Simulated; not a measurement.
# La3F: a trial structure relaxed

Where does this trial cell of La3F go when cell and atoms are let free?

Method: DFT PBE, scalar-relativistic, plane waves, PAW.

1 further run of the same task is left out (it didn't finish). Runs told in other sessions of the task aren't counted.

**1. Starting point**

It takes space group Pm-3m (No. 221, cubic). The conventional cell has a = 4.578 Å, b = 4.578 Å, c = 4.578 Å, α = 90.00°, β = 90.00°, γ = 90.00°. Around La (site symmetry 4/mmm) lie 2 F at 2.29 Å. Around F (site symmetry m-3m) lie 6 La at 2.29 Å.

As a file:

```xyz
4
Lattice="4.5784 0.0000 0.0000 0.0000 4.5784 0.0000 0.0000 0.0000 4.5784" Properties=species:S:1:pos:R:3 pbc="T T T"
La    0.0000    0.0000    2.2892
La    0.0000    2.2892    0.0000
La    2.2892    0.0000    0.0000
F     0.0000    0.0000    0.0000
```

The cell is invented: species swapped into a database cell of AlF3 (Pm-3m, No. 221), with F on the Al sites and La on the F sites. The dimensions are guesses.

**2. A first look at the guess**

Contents of input.yaml:

```yaml
crystal:
  lattice:
    - [4.57837777, 0.0, 0.0]
    - [0.0, 4.57837777, 0.0]
    - [0.0, 0.0, 4.57837777]
  atoms:
    - { symbol: La, position: [0.0, 0.0, 0.5] }
    - { symbol: La, position: [0.0, 0.5, 0.0] }
    - { symbol: La, position: [0.5, 0.0, 0.0] }
    - { symbol: F, position: [0.0, 0.0, 0.0] }
basis:
  ecutwfc: 420
kpoints:
  mp_grid: { grid: [4, 4, 4] }
hamiltonian:
  xc: pbe
scf:
  occupations: { method: gaussian, width: 0.1 }
  lower_state_search: "off"
output:
  forces: true
  stress: true
  eigenvalues: true
```

The run is started by

```bash
$ dft run input.yaml --threads 1 --pin off --max-ram 2560MiB --backend cpu --events-out ev --progress --plain --runs-dir out
```

Log (excerpt; [...] marks lines left out):

```text
Warning: RAYON_NUM_THREADS=1 ignored (pool sized by the plan → 1); use --threads N
[...]
Pseudopotentials: kind: paw
Pseudopotential: La, paw, valence charge 11, recommended cutoff 420 eV (normal), La.paw
Pseudopotential: F, paw, valence charge 7, recommended cutoff 420 eV (normal), F.paw
Functional definition: PBE
[...]
Crystal: 4 atoms, lattice volume = 95.970 Å³
Basis set: ecut = 420 eV, 1863 PW (Γ), exchange–correlation on 64×64×64 points (8 copies of the dense FFT grid, shifted against one another)
Bands: 24, of which v1, the nominal top of the filled ones, is band 20 counted from 1 (19 counted from 0)
Symmetry: 48 space group operations
Space group: Pm-3m (ITA 221), of the structure as read, at distance tolerance 4.6e-5 Å
k-points: 10 of 64
[...]
SCF iter   1: F=—  HF=-19556.476683 eV  |F-HF|=—  |Δ(HF+E_count)|=         —  Δρ=8.75e-3  dr2=7.61e-2  ethr=1.77e-3  ⟨swp⟩=5.0  Hψ=1193  notcnv=0
[...]
SCF iter   8: F=-19556.453927 eV  HF=-19556.453927 eV  |F-HF|=2.76e-9  |Δ(HF+E_count)|=  6.04e-10  Δρ=2.92e-6  dr2=8.19e-9  ethr=2.50e-10  ⟨swp⟩=7.7  Hψ=1182  notcnv=0
[...]
SCF converged after 8 iterations
Free energy (F): -19556.453927 eV
[...]
E sigma→0 (E₀):  -19556.441940 eV
Entropy (-TS):   -0.023976 eV (-5.994 meV/atom)
Fermi energy:    13.907685 eV
[...]
--- Forces (eV/Å), atoms counted from 1 ---
  atom   1  La     0.00000000     0.00000000    -0.00000000
  atom   2  La     0.00000000     0.00000000    -0.00000000
  atom   3  La     0.00000000    -0.00000000    -0.00000000
  atom   4  F     -0.00000000    -0.00000000    -0.00000000
[...]
--- Stress (GPa, compression-positive) ---
       24.959791       0.000000       0.000000
        0.000000      24.959791       0.000000
        0.000000       0.000000      24.959791
  P = ⅓ Tr σ = 24.9598 GPa (249.598 kbar)
--- Band table (eV; the first three rows and the last of 10) ---
  k-point 0: bands = ["-19.9024", "-18.3629", "-18.3629", "-14.8059", "-5.0025", "-5.0025", "-5.0025", "-2.1388", "-2.1388", "-2.1388", "-1.6882", "-1.6882", "-1.6882", "5.3329", "5.3329", "5.3329", "11.0744", "11.7490", "11.7490", "11.7490", "12.6141", "12.6141", "15.1859", "15.9014"]
[...]
```

Run time: 3.5 s. Hardware: 1 thread of AMD EPYC (Zen 3), shared host; peak memory 0.37 GiB.

From the probe: pressure 25.0 GPa, largest force 0.00 eV/Å, gap on this mesh none (metal). A cheap, loose relaxation comes first.

**3. A loose first relaxation**

Changes to input.yaml since step 2:

```diff
@@ -23 +23,6 @@
   eigenvalues: true
+relax:
+  adjacent_minimum: "off"
+  f_tol: 0.04
+  max_steps: 70
+  cell: { stress_tol: 0.4 }
```

The run is started by

```bash
$ dft run input.yaml --threads 1 --pin off --max-ram 2560MiB --backend cpu --events-out ev --progress --plain --runs-dir out
```

Log:

```text
Warning: RAYON_NUM_THREADS=1 ignored (pool sized by the plan → 1); use --threads N
Engine: dft, x86_64-unknown-linux-gnu
[... 4 set-up lines as earlier in the session ...]
  parameter kappa = 0.804
  parameter beta = 0.06672455060314922
  exchange = pbe_x(kappa = kappa, mu = beta*pi^2/3)
  correlation = pbe_c(beta = beta)
Crystal: 4 atoms, lattice volume = 95.970 Å³
Basis set: ecut = 420 eV, 1863 PW (Γ), exchange–correlation on 64×64×64 points (8 copies of the dense FFT grid, shifted against one another)
Bands: 24, of which v1, the nominal top of the filled ones, is band 20 counted from 1 (19 counted from 0)
[... 2 set-up lines as earlier in the session ...]
k-points: 10 of 64
Non-local potential: La, projectors of the file, l = 0: 3, l = 1: 2, l = 2: 2, l = 3: 3
Non-local potential: F, projectors of the file, l = 0: 2, l = 1: 2, l = 2: 1
PAW form: soft (Blöchl's): semilocal exchange-correlation on the pseudo side does not see the compensation charge
PAW one-centre angular grid: La, 590 points (default); XC on 64 Gauss nodes
PAW one-centre angular grid: F, 110 points (default); XC on 64 Gauss nodes
Initial density: superposition of atomic densities (neutral atoms: chi_scale 0, normalization atom), corrected by the library's trained network
Initial wavefunctions: pseudopotential atomic-orbital guess
Functional: x = pbe(κ = 0.804, μ = 0.2195149727645171), c = pbe(β = 0.06672455060314922)
SCF iter   1: F=—  HF=-19556.476683 eV  |F-HF|=—  |Δ(HF+E_count)|=         —  Δρ=8.75e-3  dr2=7.61e-2  ethr=1.77e-3  ⟨swp⟩=5.0  Hψ=1193  notcnv=0
preconditioner: auto → Kerker (q_TF=auto, 2.358 Å⁻¹)  [metal: Δε(μ)=0.068 eV  Ē_g=12.250 eV  σ=0.100 eV  W_gap=0.35  n_scr=18 (ndim 8)  ℏωp=21.4 eV  f_vac=0.000  D(μ)=4.91/eV (n_scr^D=32)]
SCF iter   2: F=—  HF=-19556.458794 eV  |F-HF|=—  |Δ(HF+E_count)|=   1.79e-2  Δρ=4.28e-3  dr2=1.99e-2  ethr=1.90e-4  ⟨swp⟩=2.5  Hψ=438  notcnv=0
SCF iter   3: F=—  HF=-19556.455155 eV  |F-HF|=—  |Δ(HF+E_count)|=   3.64e-3  Δρ=1.47e-3  dr2=2.90e-3  ethr=4.98e-5  ⟨swp⟩=3.5  Hψ=481  notcnv=0
SCF iter   4: F=—  HF=-19556.454878 eV  |F-HF|=—  |Δ(HF+E_count)|=   2.77e-4  Δρ=7.15e-4  dr2=6.39e-4  ethr=7.24e-6  ⟨swp⟩=2.0  Hψ=376  notcnv=0
SCF iter   5: F=—  HF=-19556.454788 eV  |F-HF|=—  |Δ(HF+E_count)|=   8.95e-5  Δρ=1.78e-4  dr2=7.16e-5  ethr=1.60e-6  ⟨swp⟩=2.6  Hψ=409  notcnv=0
SCF iter   6: F=—  HF=-19556.453927 eV  |F-HF|=—  |Δ(HF+E_count)|=   8.61e-4  Δρ=5.77e-5  dr2=3.90e-6  ethr=1.79e-7  ⟨swp⟩=2.0  Hψ=393  notcnv=0
SCF iter   7: F=—  HF=-19556.453927 eV  |F-HF|=—  |Δ(HF+E_count)|=   2.91e-7  Δρ=1.41e-5  dr2=1.94e-7  ethr=9.76e-9  ⟨swp⟩=2.1  Hψ=395  notcnv=0
SCF iter   8: F=-19556.453927 eV  HF=-19556.453927 eV  |F-HF|=2.76e-9  |Δ(HF+E_count)|=  6.04e-10  Δρ=2.92e-6  dr2=8.19e-9  ethr=2.50e-10  ⟨swp⟩=7.7  Hψ=1182  notcnv=0
SCF 1 converged in 8 iterations: F = -19556.453927 eV  dr2 = 8.19e-9
relax step   1: F+E_penalty+E_count = -19556.45392730 eV  Δ(F+E_penalty+E_count) = +0.000e0 eV  max|allowed force component| = 5.654e-30 eV/Å  Δτ_max = 0.0000 Å  P = +24.960 GPa  Ω = 95.970 Å³  (8 SCF iters, dr2 threshold 1.00e-7 eV, accepted)
Crystal: 4 atoms, lattice volume = 110.701 Å³
Basis set: ecut = 420 eV, 2109 PW (Γ), exchange–correlation on 64×64×64 points (8 copies of the dense FFT grid, shifted against one another)
Initial density: handed on by an earlier stage of this run
Initial wavefunctions: those handed on with the density
iter 1 solved again at ethr=6.36e-4 eV; its pass at ethr=3.10e-3 eV (dr2=2.54e-1 eV) is discarded
SCF iter   1: F=—  HF=-19558.084252 eV  |F-HF|=—  |Δ(HF+E_count)|=         —  Δρ=1.18e-2  dr2=2.55e-1  ethr=6.36e-4  ⟨swp⟩=1.5  Hψ=1846  notcnv=0
preconditioner: auto → Kerker (q_TF=auto, 2.303 Å⁻¹)  [metal: Δε(μ)=0.058 eV  Ē_g=12.218 eV  σ=0.100 eV  W_gap=0.31  n_scr=26 (ndim 8)  ℏωp=20.0 eV  f_vac=0.000  D(μ)=5.01/eV (n_scr^D=32)]
SCF iter   2: F=—  HF=-19558.020039 eV  |F-HF|=—  |Δ(HF+E_count)|=   6.42e-2  Δρ=6.85e-3  dr2=6.38e-2  ethr=6.36e-4  ⟨swp⟩=2.0  Hψ=379  notcnv=0
SCF iter   3: F=—  HF=-19558.000069 eV  |F-HF|=—  |Δ(HF+E_count)|=   2.00e-2  Δρ=2.54e-3  dr2=1.61e-2  ethr=1.60e-4  ⟨swp⟩=2.2  Hψ=372  notcnv=0
SCF iter   4: F=—  HF=-19557.994876 eV  |F-HF|=—  |Δ(HF+E_count)|=   5.19e-3  Δρ=8.04e-4  dr2=4.68e-4  ethr=4.04e-5  ⟨swp⟩=2.1  Hψ=374  notcnv=0
SCF iter   5: F=—  HF=-19557.994948 eV  |F-HF|=—  |Δ(HF+E_count)|=   7.21e-5  Δρ=1.14e-4  dr2=2.05e-5  ethr=1.17e-6  ⟨swp⟩=2.1  Hψ=424  notcnv=0
SCF iter   6: F=—  HF=-19557.994695 eV  |F-HF|=—  |Δ(HF+E_count)|=   2.53e-4  Δρ=4.63e-5  dr2=5.08e-6  ethr=5.12e-8  ⟨swp⟩=2.0  Hψ=418  notcnv=0
SCF iter   7: F=—  HF=-19557.994695 eV  |F-HF|=—  |Δ(HF+E_count)|=   4.48e-7  Δρ=1.94e-5  dr2=4.59e-7  ethr=1.27e-8  ⟨swp⟩=2.0  Hψ=398  notcnv=0
SCF iter   8: F=-19557.994695 eV  HF=-19557.994695 eV  |F-HF|=1.98e-9  |Δ(HF+E_count)|=   2.20e-8  Δρ=3.56e-6  dr2=1.57e-8  ethr=1.00e-9  ⟨swp⟩=9.3  Hψ=1342  notcnv=0
SCF 2 converged in 8 iterations: F = -19557.994695 eV  dr2 = 1.57e-8
relax step   2: F+E_penalty+E_count = -19557.99469472 eV  Δ(F+E_penalty+E_count) = -1.541e0 eV  max|allowed force component| = 6.081e-31 eV/Å  Δτ_max = 0.0000 Å  P = +10.334 GPa  Ω = 110.701 Å³  energy of the carried Pulay correction = -9.357e-3 eV  (8 SCF iters, dr2 threshold 4.00e-7 eV, accepted)
Crystal: 4 atoms, lattice volume = 124.118 Å³
Basis set: ecut = 420 eV, 2469 PW (Γ), exchange–correlation on 64×64×64 points (8 copies of the dense FFT grid, shifted against one another)
iter 1 solved again at ethr=5.47e-4 eV; its pass at ethr=3.10e-3 eV (dr2=2.19e-1 eV) is discarded
SCF iter   1: F=—  HF=-19558.575589 eV  |F-HF|=—  |Δ(HF+E_count)|=         —  Δρ=1.07e-2  dr2=2.22e-1  ethr=5.47e-4  ⟨swp⟩=1.2  Hψ=1818  notcnv=0
preconditioner: auto → Kerker (q_TF=auto, 2.259 Å⁻¹)  [metal: Δε(μ)=0.117 eV  Ē_g=12.185 eV  σ=0.100 eV  W_gap=0.48  n_scr=26 (ndim 8)  ℏωp=18.9 eV  f_vac=0.000  D(μ)=6.79/eV (n_scr^D=80)]
SCF iter   2: F=—  HF=-19558.520517 eV  |F-HF|=—  |Δ(HF+E_count)|=   5.51e-2  Δρ=5.68e-3  dr2=4.56e-2  ethr=5.47e-4  ⟨swp⟩=2.0  Hψ=419  notcnv=0
SCF iter   3: F=—  HF=-19558.507124 eV  |F-HF|=—  |Δ(HF+E_count)|=   1.34e-2  Δρ=2.31e-3  dr2=1.49e-2  ethr=1.14e-4  ⟨swp⟩=1.4  Hψ=280  notcnv=0
SCF iter   4: F=—  HF=-19558.502077 eV  |F-HF|=—  |Δ(HF+E_count)|=   5.05e-3  Δρ=7.19e-4  dr2=4.33e-4  ethr=3.72e-5  ⟨swp⟩=2.1  Hψ=376  notcnv=0
SCF iter   5: F=—  HF=-19558.502133 eV  |F-HF|=—  |Δ(HF+E_count)|=   5.58e-5  Δρ=1.32e-4  dr2=1.79e-5  ethr=1.08e-6  ⟨swp⟩=2.0  Hψ=441  notcnv=0
SCF iter   6: F=—  HF=-19558.502506 eV  |F-HF|=—  |Δ(HF+E_count)|=   3.73e-4  Δρ=6.62e-5  dr2=6.03e-6  ethr=4.48e-8  ⟨swp⟩=2.0  Hψ=443  notcnv=0
SCF iter   7: F=-19558.502505 eV  HF=-19558.502505 eV  |F-HF|=1.02e-7  |Δ(HF+E_count)|=   1.01e-6  Δρ=9.94e-6  dr2=3.77e-7  ethr=1.00e-9  ⟨swp⟩=9.2  Hψ=1749  notcnv=0
SCF 3 converged in 7 iterations: F = -19558.502505 eV  dr2 = 3.77e-7
relax step   3: F+E_penalty+E_count = -19558.50250523 eV  Δ(F+E_penalty+E_count) = -5.078e-1 eV  max|allowed force component| = 7.067e-31 eV/Å  Δτ_max = 0.0000 Å  P = +2.558 GPa  Ω = 124.118 Å³  energy of the carried Pulay correction = -1.680e-2 eV  (7 SCF iters, dr2 threshold 4.00e-7 eV, accepted)
[... 12 lines left out ...]
relax step   4: F+E_penalty+E_count = -19558.54513945 eV  Δ(F+E_penalty+E_count) = -4.263e-2 eV  max|allowed force component| = 1.413e-30 eV/Å  Δτ_max = 0.0000 Å  P = -0.481 GPa  Ω = 131.739 Å³  energy of the carried Pulay correction = -2.064e-2 eV  (7 SCF iters, dr2 threshold 4.00e-7 eV, accepted)
[... 10 lines left out ...]
relax step   5: F+E_penalty+E_count = -19558.54780552 eV  Δ(F+E_penalty+E_count) = -2.666e-3 eV  max|allowed force component| = 5.916e-31 eV/Å  Δτ_max = 0.0000 Å  P = +0.011 GPa  Ω = 130.383 Å³  energy of the carried Pulay correction = -1.998e-2 eV  (5 SCF iters, dr2 threshold 4.00e-7 eV, accepted)
[... 12 lines left out ...]
relax step   6: F+E_penalty+E_count = -19558.70931461 eV  Δ(F+E_penalty+E_count) = -1.615e-1 eV  max|allowed force component| = 2.958e-30 eV/Å  Δτ_max = 0.0000 Å  P = +1.757 GPa  Ω = 130.383 Å³  stress off target by 1.76e0 GPa  SCF on the basis re-selected at this cell (its energy is not comparable with the rows above)  (7 SCF iters)
[... 12 lines left out ...]
relax step   7: F+E_penalty+E_count = -19558.73953390 eV  Δ(F+E_penalty+E_count) = -3.022e-2 eV  max|allowed force component| = 3.681e-30 eV/Å  Δτ_max = 0.0000 Å  P = +0.505 GPa  Ω = 135.235 Å³  energy of the carried Pulay correction = -3.496e-3 eV  (6 SCF iters, dr2 threshold 4.00e-7 eV, accepted)
[... 11 lines left out ...]
relax step   8: F+E_penalty+E_count = -19558.74098521 eV  Δ(F+E_penalty+E_count) = -1.451e-3 eV  max|allowed force component| = 1.643e-30 eV/Å  Δτ_max = 0.0000 Å  P = +0.005 GPa  Ω = 137.408 Å³  energy of the carried Pulay correction = -5.468e-3 eV  (6 SCF iters, dr2 threshold 4.00e-7 eV, accepted)
iter 1 solved again at ethr=1.69e-7 eV; its pass at ethr=3.10e-3 eV (dr2=6.77e-5 eV) is discarded
SCF iter   1: F=—  HF=-19558.747276 eV  |F-HF|=—  |Δ(HF+E_count)|=         —  Δρ=2.83e-4  dr2=1.77e-5  ethr=1.69e-7  ⟨swp⟩=5.7  Hψ=2101  notcnv=0
preconditioner: auto → Kerker (q_TF=auto, 2.221 Å⁻¹)  [metal: Δε(μ)=0.042 eV  Ē_g=11.895 eV  σ=0.100 eV  W_gap=0.23  n_scr=26 (ndim 8)  ℏωp=17.9 eV  f_vac=0.000  D(μ)=7.33/eV (n_scr^D=80)]
SCF iter   2: F=—  HF=-19558.746925 eV  |F-HF|=—  |Δ(HF+E_count)|=   3.51e-4  Δρ=1.19e-4  dr2=5.54e-6  ethr=4.43e-8  ⟨swp⟩=2.0  Hψ=381  notcnv=0
SCF iter   3: F=—  HF=-19558.746931 eV  |F-HF|=—  |Δ(HF+E_count)|=   5.40e-6  Δρ=5.97e-5  dr2=7.96e-7  ethr=1.39e-8  ⟨swp⟩=2.0  Hψ=270  notcnv=0
SCF iter   4: F=—  HF=-19558.746935 eV  |F-HF|=—  |Δ(HF+E_count)|=   3.82e-6  Δρ=3.32e-6  dr2=1.26e-8  ethr=1.99e-9  ⟨swp⟩=2.0  Hψ=378  notcnv=0
SCF iter   5: F=-19558.746935 eV  HF=-19558.746935 eV  |F-HF|=9.64e-10  |Δ(HF+E_count)|=   3.87e-9  Δρ=7.46e-7  dr2=1.63e-9  ethr=6.40e-12  ⟨swp⟩=8.9  Hψ=1147  notcnv=0
SCF 9 converged in 5 iterations: F = -19558.746935 eV  dr2 = 1.63e-9
relax step   9: F+E_penalty+E_count = -19558.74693457 eV  Δ(F+E_penalty+E_count) = -5.949e-3 eV  max|allowed force component| = 3.616e-30 eV/Å  Δτ_max = 0.0000 Å  P = +0.025 GPa  Ω = 137.408 Å³  stress off target by 2.55e-2 GPa  SCF on the basis re-selected at this cell (its energy is not comparable with the rows above)  (5 SCF iters)
basis re-selected at this cell: Δ(F+E_penalty+E_count) = -5.949e-3 eV, ΔP = +0.021 GPa vs the last step (what re-selecting the basis moved, of the pressure what is left beyond the Pulay correction that the steps carried, after the strain that the cell walked since its last selection, with what the two solves' SCF thresholds leave and, on support functions, any second-order correction that the steps lacked; it is no measure of the basis error at this ecutwfc). This SCF's stress stands 2.55e-2 GPa from its target on what of the cell is left free (relax.cell.stress_tol is 4.00e-1 GPa) and its largest allowed force component is 3.62e-30 eV/Å (relax.f_tol is 4.00e-2 eV/Å): within both
SCF converged after 5 iterations
Free energy (F): -19558.746935 eV
Harris-Foulkes:  -19558.746935 eV  (|F-HF|=9.64e-10)
Internal energy: -19558.710291 eV  (E = F + TS)
E sigma→0 (E₀):  -19558.728613 eV
Entropy (-TS):   -0.036643 eV (-9.161 meV/atom)
Fermi energy:    9.117178 eV
--- Per-component energies (eV) ---
  E_band       = -248.532856
  E_kinetic    = 785.975032
  E_local      = -2355.525891  (includes V_loc(G=0)·N_el)
  E_nonlocal   = 358.183685
  E_hartree    = 880.513673
  E_xc         = -496.471240
  E_vxc        = -543.347730  (∫ρ·V_xc dr)
  E_paw        = -16448.486701  (= ΣΔE_a)
  E_vpaw       = -254.849061  (= ΣTr[D̂ρ^β])
  E_aug_tail   = 0.002064  (compensation charges beyond the density's cutoff)
  E_ewald      = -2282.900913
  E_smearing   = -0.036643  (= −TS)
  E_closure    = -0.000000  (closes the sum)
  Σ components = -19558.746935   (vs F -19558.746935, Δ=0.00e0)
--- Forces (eV/Å), atoms counted from 1 ---
  atom   1  La    -0.00000000     0.00000000     0.00000000
  atom   2  La    -0.00000000     0.00000000     0.00000000
  atom   3  La     0.00000000     0.00000000     0.00000000
  atom   4  F      0.00000000    -0.00000000    -0.00000000
  max |Σ_I F_I| component: 2.37e-30 eV/Å
--- Stress (GPa, compression-positive) ---
        0.025484      -0.000000      -0.000000
       -0.000000       0.025484      -0.000000
       -0.000000      -0.000000       0.025484
  P = ⅓ Tr σ = 0.0255 GPa (0.255 kbar)
--- Band table (eV; the first three rows and the last of 10) ---
  k-point 0: bands = ["-24.2590", "-23.9338", "-23.9338", "-17.8195", "-8.5874", "-8.5874", "-8.5874", "-7.5733", "-7.5733", "-7.5733", "-7.3258", "-7.3258", "-7.3258", "1.2100", "1.2100", "1.2100", "6.5944", "7.9265", "7.9265", "7.9265", "8.3293", "8.3293", "9.9762", "10.1390"]
  k-point 1: bands = ["-24.2172", "-23.9702", "-23.9333", "-17.8671", "-8.5103", "-8.5103", "-8.3032", "-7.6164", "-7.6164", "-7.5898", "-7.4239", "-7.3817", "-7.3817", "0.7013", "1.1925", "1.1925", "7.0903", "8.0263", "8.3991", "8.4203", "8.4203", "8.8527", "10.0601", "10.3671"]
  k-point 2: bands = ["-24.1542", "-24.0279", "-23.9329", "-17.9137", "-8.4142", "-8.4142", "-7.8422", "-7.6952", "-7.6952", "-7.6872", "-7.6062", "-7.4207", "-7.4207", "0.2178", "1.1756", "1.1756", "7.7878", "8.1418", "8.4540", "9.2278", "9.2278", "9.6771", "9.9547", "10.0112"]
  k-point 9: bands = ["-24.0254", "-24.0254", "-24.0254", "-18.1190", "-8.1900", "-8.1900", "-8.1900", "-8.1721", "-7.4136", "-7.4136", "-7.1935", "-7.1935", "-7.1935", "0.0480", "0.0480", "0.0480", "7.5941", "8.8377", "8.8377", "8.8377", "10.1311", "10.1311", "10.1311", "10.1554"]
--- Relaxed structure (7 steps of the walk, 7 accepted, 2 SCFs on fresh bases) ---
  F+E_penalty+E_count = -19558.74693457 eV   max|allowed force component| = 3.616e-30 eV/Å   (the final SCF, on the basis selected at the relaxed cell)
  cell:  # Å, volume = 137.4079 Å³
    - [5.160248046120142, -4.935195482492292e-33, 3.851859888774471e-33]
    - [-4.6784048232406607e-33, 5.160248046120142, 0.0]
    - [2.3111159332646827e-33, 5.135813185032629e-34, 5.160248046120142]
  atoms:
    - { symbol: La, position: [-2.7728902302419676e-37, -2.704423804639958e-37, 0.5] }
    - { symbol: La, position: [2.4305581033592925e-37, 0.5, 3.0809891447751603e-38] }
    - { symbol: La, position: [0.5, 4.142218739153097e-37, -7.873638925396113e-38] }
    - { symbol: F, position: [6.6754764800804975e-37, -6.504310417540188e-38, -3.765653399240491e-38] }
```

It took 41 s on 1 thread of AMD EPYC (Zen 3), shared host; peak memory 0.41 GiB.

Step by step:

```
step  energy from step 1 (eV/cell)  largest force component (eV/Å)  pressure (GPa)  volume (Å³)
   1                        0.0000                          0.0000           24.96        95.97
   2                       -1.5408                          0.0000           10.33       110.70
   3                       -2.0486                          0.0000            2.56       124.12
   4                       -2.0912                          0.0000           -0.48       131.74
   5                       -2.0939                          0.0000            0.01       130.38
   6                       -2.2554                          0.0000            1.76       130.38
   7                       -2.2856                          0.0000            0.51       135.23
   8                       -2.2871                          0.0000            0.00       137.41
   9                       -2.2930                          0.0000            0.03       137.41
```

Step 1 is the start. Steps 6, 9 each repeat the geometry before them on a plane-wave basis chosen anew, so the energy can jump there without any move.

|  | before | after | change |
| --- | --- | --- | --- |
| a (Å) | 4.578 | 5.160 | +12.7 % |
| b (Å) | 4.578 | 5.160 | +12.7 % |
| c (Å) | 4.578 | 5.160 | +12.7 % |
| volume (Å³/atom) | 23.99 | 34.35 | +43.2 % |
| shortest distance (Å) | 2.289 | 2.580 | +12.7 % |
| space group (0.01 Å) | Pm-3m | Pm-3m | same |


The run keeps the 48 symmetry operations of the start, so it could not have lowered the symmetry.

[end of part 1 of 2]
